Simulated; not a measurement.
# MgO: a line through an energy map

How does the energy of MgO (P6_3mc, No. 186; 8 atoms in the cell) vary with amplitude of mode 5 (111 cm⁻¹), at amplitude of mode 4 (111 cm⁻¹) = −0.334 Å?

Computed with an electronic-structure code (DFT PBEsol, scalar-relativistic, plane waves, PAW, unless a step's input says otherwise).

**1. The starting structure**

The structure is hexagonal, space group P6_3mc (No. 186). The conventional cell has a = 3.255 Å, b = 3.255 Å, c = 10.416 Å, α = 90.00°, β = 90.00°, γ = 120.00°. Around Mg (site symmetry 3m) lie 4 O at 1.98 Å. Mg (site symmetry 3m) has 4 O at 1.98 to 1.99 Å in its first shell of neighbours. O (site symmetry 3m) is surrounded by 4 Mg at 1.98 Å. O (site symmetry 3m) has 4 Mg at 1.98 to 1.99 Å in its first shell of neighbours.

Coordinates:

```cif
data_structure
_symmetry_space_group_name_H-M 'P6_3mc'
_symmetry_Int_Tables_number 186
_cell_length_a 3.2554
_cell_length_b 3.2554
_cell_length_c 10.4160
_cell_angle_alpha 90.000
_cell_angle_beta 90.000
_cell_angle_gamma 120.000
_cell_volume 95.60
loop_
_atom_site_label
_atom_site_type_symbol
_atom_site_symmetry_multiplicity
_atom_site_Wyckoff_symbol
_atom_site_fract_x
_atom_site_fract_y
_atom_site_fract_z
_atom_site_occupancy
Mg1 Mg 2 b 0.33333 0.66667 0.96959 1
Mg2 Mg 2 a 0.00000 0.00000 0.22094 1
O1 O 2 b 0.33333 0.66667 0.77992 1
O2 O 2 a 0.00000 0.00000 0.52954 1
```

It goes back to an entry of the Materials Project, which need not be the stable form.

It is the result of an earlier relaxation at this level (volume 11.95 Å³/atom; gap on the mesh: 3.46 eV).

**2. The scan**

The energy is mapped over two normal modes frozen in (zone-centre modes of the cell shown).

The axes are (1) amplitude of mode 4 (111 cm⁻¹), largest displacement: 7 values from −0.334 Å; (2) amplitude of mode 5 (111 cm⁻¹), largest displacement: 7 values from −0.334 Å.

Nothing else is relaxed (the cell and all other modes fixed). Energies count from the relaxed high-symmetry cell. Points are written as (first, second).

The modes come from a phonon run on the reference cell, made beforehand.

Displacement patterns for an amplitude of 1 (Å):

| atom | x1 | y1 | z1 | x2 | y2 | z2 |
| --- | --- | --- | --- | --- | --- | --- |
| Mg1 | 1.000 | 0.000 | 0.000 | 0.000 | 1.000 | 0.000 |
| Mg2 | -0.701 | 0.000 | 0.000 | 0.000 | -0.701 | 0.000 |
| Mg3 | 0.701 | 0.000 | 0.000 | 0.000 | 0.701 | 0.000 |
| Mg4 | -1.000 | 0.000 | 0.000 | 0.000 | -1.000 | 0.000 |
| O5 | 0.752 | 0.000 | 0.000 | 0.000 | 0.752 | 0.000 |
| O6 | -0.926 | 0.000 | 0.000 | 0.000 | -0.926 | 0.000 |
| O7 | 0.926 | 0.000 | 0.000 | 0.000 | 0.926 | 0.000 |
| O8 | -0.752 | 0.000 | 0.000 | 0.000 | -0.752 | 0.000 |

**3. Grid point (−0.334 Å, −0.334 Å)**

input.yaml

```yaml
crystal:
  lattice:
    - [3.255403447, 0.0, 0.0]
    - [-1.6277017235, 2.8192620847, 0.0]
    - [0.0, 0.0, 10.4160299547]
  atoms:
    - { symbol: Mg, position: [0.1714993246, 0.5481959499, 0.9695925587] }
    - { symbol: Mg, position: [0.113430687, 0.083037026, 0.2209429155] }
    - { symbol: Mg, position: [-0.113430687, -0.083037026, 0.7209429155] }
    - { symbol: Mg, position: [0.8285006754, 0.4518040501, 0.4695925587] }
    - { symbol: O, position: [0.2115901823, 0.5775444947, 0.7799203897] }
    - { symbol: O, position: [0.149830868, 0.109683808, 0.5295423161] }
    - { symbol: O, position: [-0.149830868, -0.109683808, 0.0295423161] }
    - { symbol: O, position: [0.7884098177, 0.4224555053, 0.2799203897] }
basis:
  ecutwfc: 520.0
kpoints:
  mp_grid: { grid: [9, 9, 4] }
hamiltonian:
  xc: pbesol
  pseudopotentials: { kind: paw, paw: { folder: soft_1 } }
scf:
  occupations: { method: gaussian, width: 0.05 }
output:
  forces: true
  stress: true
  eigenvalues: true
```

Launch:

```bash
dft run input.yaml --threads 2 --pin off --max-ram 4096MiB --backend cpu --events-out ev --progress --plain --runs-dir out
```

Log, cut to the lines that bear on the results:

```text
Warning: <dir> the record states the generating functional pbe (its physics header spells it `PBE`), which answers neither for hamiltonian.xc's functional nor for the pbesol family's — results may be inconsistent (PPs are generated against a specific XC)
[...]
Warning: RAYON_NUM_THREADS=2 ignored (pool sized by the plan → 2); use --threads N
[...]
Pseudopotentials: kind: paw
Pseudopotential: Mg, paw, valence charge 10, recommended cutoff 420 eV (normal), <dir>
Pseudopotential: O, paw, valence charge 6, recommended cutoff 420 eV (normal), <dir>
Functional definition: PBEsol
[...]
Crystal: 8 atoms, lattice volume = 95.597 Å³
Basis set: ecut = 520 eV, 2535 PW (Γ), exchange–correlation on 50×50×160 points (8 copies of the dense FFT grid, shifted against one another)
Bands: 40, of which v1, the nominal top of the filled ones, is band 32 counted from 1 (31 counted from 0)
Symmetry: 2 space group operations
Space group: P21 (ITA 4), of the structure as read, at distance tolerance 4.6e-5 Å
k-points: 123 of 324 (time reversal used)
[...]
SCF iter   1: F=—  HF=-9902.577573 eV  |F-HF|=—  |Δ(HF+E_count)|=         —  Δρ=6.75e-2  dr2=3.26e0  ethr=3.10e-3  ⟨swp⟩=6.6  Hψ=22297  notcnv=0  defer=1
[...]
SCF iter   8: F=-9901.966332 eV  HF=-9901.966332 eV  |F-HF|=7.69e-10  |Δ(HF+E_count)|=   1.00e-7  Δρ=2.63e-6  dr2=6.00e-9  ethr=1.56e-10  ⟨swp⟩=9.9  Hψ=20974  notcnv=0
[...]
SCF converged after 8 iterations
Free energy (F): -9901.966332 eV
[...]
E sigma→0 (E₀):  -9901.966332 eV
Fermi energy:    6.372736 eV
[...]
--- Forces (eV/Å), atoms counted from 1 ---
  atom   1  Mg     0.15757568     0.35333669    -0.17862687
  atom   2  Mg    -0.09596449    -0.22195648    -0.30583344
  atom   3  Mg     0.09596449     0.22195648    -0.30583344
  atom   4  Mg    -0.15757568    -0.35333669    -0.17862687
  atom   5  O     -0.01537929     0.17079418     0.06467349
  atom   6  O     -0.05632240    -0.20132266     0.41980512
  atom   7  O      0.05632240     0.20132266     0.41980512
  atom   8  O      0.01537929    -0.17079418     0.06467349
[...]
--- Stress (GPa, compression-positive) ---
       -4.169771      -4.405376       0.000000
       -4.405374       0.555237       0.000000
        0.000000       0.000000      -1.040129
  P = ⅓ Tr σ = -1.5516 GPa (-15.516 kbar)
--- Band table (eV; the first three rows and the last of 123) ---
[...]
```

It took 47 s on 2 threads of Arm Neoverse N1, shared host; peak memory 0.65 GiB.

On the map this point reads 0.450 eV.

**4. Variant: mp_grid.shift [0.5, 0.5, 0.5], ecutwfc left out**

Changes to input.yaml since step 3:

```diff
@@ -14,6 +14,4 @@
     - { symbol: O, position: [0.7884098177, 0.4224555053, 0.2799203897] }
-basis:
-  ecutwfc: 520.0
 kpoints:
-  mp_grid: { grid: [9, 9, 4] }
+  mp_grid: { grid: [9, 9, 4], shift: [0.5, 0.5, 0.5] }
 hamiltonian:
@@ -25,3 +23,3 @@
   forces: true
+  eigenvalues: true
   stress: true
-  eigenvalues: true
```

Launch:

```bash
dft run input.yaml --threads 2 --pin off --max-ram 4096MiB --backend cpu --events-out ev --progress --plain --runs-dir out
```

Log, cut to the lines that bear on the results:

```text
Warning: <dir> the record states the generating functional pbe (its physics header spells it `PBE`), which answers neither for hamiltonian.xc's functional nor for the pbesol family's — results may be inconsistent (PPs are generated against a specific XC)
[...]
Warning: RAYON_NUM_THREADS=2 ignored (pool sized by the plan → 2); use --threads N
[...]
[... 4 set-up lines as earlier in the session ...]
[...]
Crystal: 8 atoms, lattice volume = 95.597 Å³
Basis set: ecut = 420 eV, 1931 PW (Γ), exchange–correlation on 48×48×144 points (8 copies of the dense FFT grid, shifted against one another)
Bands: 40, of which v1, the nominal top of the filled ones, is band 32 counted from 1 (31 counted from 0)
[... 2 set-up lines as earlier in the session ...]
k-points: 82 of 324 (time reversal used)
[...]
SCF iter   8: F=-9901.952984 eV  HF=-9901.952984 eV  |F-HF|=6.11e-10  |Δ(HF+E_count)|=   9.66e-8  Δρ=2.66e-6  dr2=6.11e-9  ethr=1.56e-10  ⟨swp⟩=9.8  Hψ=13588  notcnv=0
[...]
SCF converged after 8 iterations
Free energy (F): -9901.952984 eV
[...]
E sigma→0 (E₀):  -9901.952984 eV
Fermi energy:    6.466466 eV
[...]
--- Forces (eV/Å), atoms counted from 1 ---
  atom   1  Mg     0.15774532     0.35354836    -0.17863277
  atom   2  Mg    -0.09593662    -0.22193074    -0.30625872
  atom   3  Mg     0.09593662     0.22193074    -0.30625872
  atom   4  Mg    -0.15774532    -0.35354836    -0.17863277
  atom   5  O     -0.01516545     0.17081325     0.06441893
  atom   6  O     -0.05630367    -0.20108159     0.42048926
  atom   7  O      0.05630367     0.20108159     0.42048926
  atom   8  O      0.01516545    -0.17081325     0.06441893
[...]
--- Stress (GPa, compression-positive) ---
       -4.168260      -4.407002       0.000000
       -4.407000       0.559387       0.000000
        0.000000       0.000000      -1.040116
  P = ⅓ Tr σ = -1.5497 GPa (-15.497 kbar)
--- Band table (eV; the first three rows and the last of 82) ---
[...]
```

It took 23 s on 2 threads of Arm Neoverse N1, shared host; peak memory 0.46 GiB.

| run | ending | energy change | pressure (GPa) | gap (eV) | force (eV/Å) | cycles | time |
| --- | --- | --- | --- | --- | --- | --- | --- |
| step 3 | converged | 0 | -1.6 | 3.09 | 0.47 | 8 | 47 s |
| variant | converged | +1.7 meV/atom | -1.5 | 3.36 | 0.47 | 8 | 23 s |

Changing the k-point mesh and cutoff moves the energy by +1.7 meV/atom, and the gap on the mesh goes from 3.09 to 3.36 eV. More than one kind of setting changed, and this run alone doesn't tell their shares apart. A gap read on a mesh depends on which points the mesh holds, and a coarse mesh shifts the density too. Cost: 23 s against 47 s.

**5. The run at (−0.334 Å, −0.223 Å)**

input.yaml

```yaml
crystal:
  lattice:
    - [3.255403447, 0.0, 0.0]
    - [-1.6277017235, 2.8192620847, 0.0]
    - [0.0, 0.0, 10.4160299547]
  atoms:
    - { symbol: Mg, position: [0.1912385323, 0.5876743654, 0.9695925587] }
    - { symbol: Mg, position: [0.0995953262, 0.0553663045, 0.2209429155] }
    - { symbol: Mg, position: [-0.0995953262, -0.0553663045, 0.7209429155] }
    - { symbol: Mg, position: [0.8087614677, 0.4123256346, 0.4695925587] }
    - { symbol: O, position: [0.2264394305, 0.6072429909, 0.7799203897] }
    - { symbol: O, position: [0.1315557066, 0.0731334851, 0.5295423161] }
    - { symbol: O, position: [-0.1315557066, -0.0731334851, 0.0295423161] }
    - { symbol: O, position: [0.7735605695, 0.3927570091, 0.2799203897] }
basis:
  ecutwfc: 520.0
kpoints:
  mp_grid: { grid: [9, 9, 4] }
hamiltonian:
  xc: pbesol
  pseudopotentials: { kind: paw, paw: { folder: soft_1 } }
scf:
  occupations: { method: gaussian, width: 0.05 }
output:
  forces: true
  stress: true
  eigenvalues: true
```

Launch:

```bash
dft run input.yaml --threads 2 --pin off --max-ram 4096MiB --backend cpu --events-out ev --progress --plain --runs-dir out
```

Log, cut to the lines that bear on the results:

```text
[...]
SCF converged after 8 iterations
Free energy (F): -9902.104804 eV
[...]
E sigma→0 (E₀):  -9902.104804 eV
Fermi energy:    6.344243 eV
[...]
--- Forces (eV/Å), atoms counted from 1 ---
  atom   1  Mg     0.22259719     0.18283835    -0.12158911
  atom   2  Mg    -0.15595335    -0.12668073    -0.27847426
  atom   3  Mg     0.15595335     0.12668073    -0.27847426
  atom   4  Mg    -0.22259719    -0.18283835    -0.12158911
  atom   5  O      0.04594627     0.06328510     0.04068563
  atom   6  O     -0.11929723    -0.10538471     0.35939719
  atom   7  O      0.11929723     0.10538471     0.35939719
  atom   8  O     -0.04594627    -0.06328510     0.04068563
[...]
--- Stress (GPa, compression-positive) ---
       -3.586532      -3.979764       0.000000
       -3.979764       1.028995       0.000000
        0.000000       0.000000      -1.207331
  P = ⅓ Tr σ = -1.2550 GPa (-12.550 kbar)
--- Band table (eV; the first three rows and the last of 123) ---
[...]
```

Wall time 47 s (2 threads of Arm Neoverse N1, shared host); peak memory 0.65 GiB.

On the map this point reads 0.312 eV.

**6. Point (−0.334 Å, −0.111 Å)**

input.yaml

```yaml
crystal:
  lattice:
    - [3.255403447, 0.0, 0.0]
    - [-1.6277017235, 2.8192620847, 0.0]
    - [0.0, 0.0, 10.4160299547]
  atoms:
    - { symbol: Mg, position: [0.2109954752, 0.6271882512, 0.9695925587] }
    - { symbol: Mg, position: [0.0857475348, 0.0276707215, 0.2209429155] }
    - { symbol: Mg, position: [-0.0857475348, -0.0276707215, 0.7209429155] }
    - { symbol: Mg, position: [0.7890045248, 0.3728117488, 0.4695925587] }
    - { symbol: O, position: [0.2413020202, 0.6369681704, 0.7799203897] }
    - { symbol: O, position: [0.1132641255, 0.0365503228, 0.5295423161] }
    - { symbol: O, position: [-0.1132641255, -0.0365503228, 0.0295423161] }
    - { symbol: O, position: [0.7586979798, 0.3630318296, 0.2799203897] }
basis:
  ecutwfc: 520.0
kpoints:
  mp_grid: { grid: [9, 9, 4] }
hamiltonian:
  xc: pbesol
  pseudopotentials: { kind: paw, paw: { folder: soft_1 } }
scf:
  occupations: { method: gaussian, width: 0.05 }
output:
  forces: true
  stress: true
  eigenvalues: true
```

Launch:

```bash
dft run input.yaml --threads 2 --pin off --max-ram 4096MiB --backend cpu --events-out ev --progress --plain --runs-dir out
```

Log, cut to the lines that bear on the results:

```text
[...]
SCF converged after 7 iterations
Free energy (F): -9902.152673 eV
[...]
E sigma→0 (E₀):  -9902.152673 eV
Fermi energy:    6.336648 eV
[...]
--- Forces (eV/Å), atoms counted from 1 ---
  atom   1  Mg     0.28937024     0.02520859    -0.11576994
  atom   2  Mg    -0.20673139    -0.02061152    -0.22224061
  atom   3  Mg     0.20673139     0.02061152    -0.22224061
  atom   4  Mg    -0.28937024    -0.02520859    -0.11576994
  atom   5  O      0.10882657    -0.03127773     0.04195107
  atom   6  O     -0.17423824    -0.00349071     0.29616294
  atom   7  O      0.17423824     0.00349071     0.29616294
  atom   8  O     -0.10882657     0.03127773     0.04195107
[...]
--- Stress (GPa, compression-positive) ---
       -2.896354      -3.490703       0.000000
       -3.490704       0.814958       0.000000
        0.000000       0.000000      -0.827413
  P = ⅓ Tr σ = -0.9696 GPa (-9.696 kbar)
--- Band table (eV; the first three rows and the last of 123) ---
[...]
```

Wall time 46 s (2 threads of Arm Neoverse N1, shared host); peak memory 0.65 GiB.

On the map this point reads 0.264 eV.

[end of part 1 of 2]
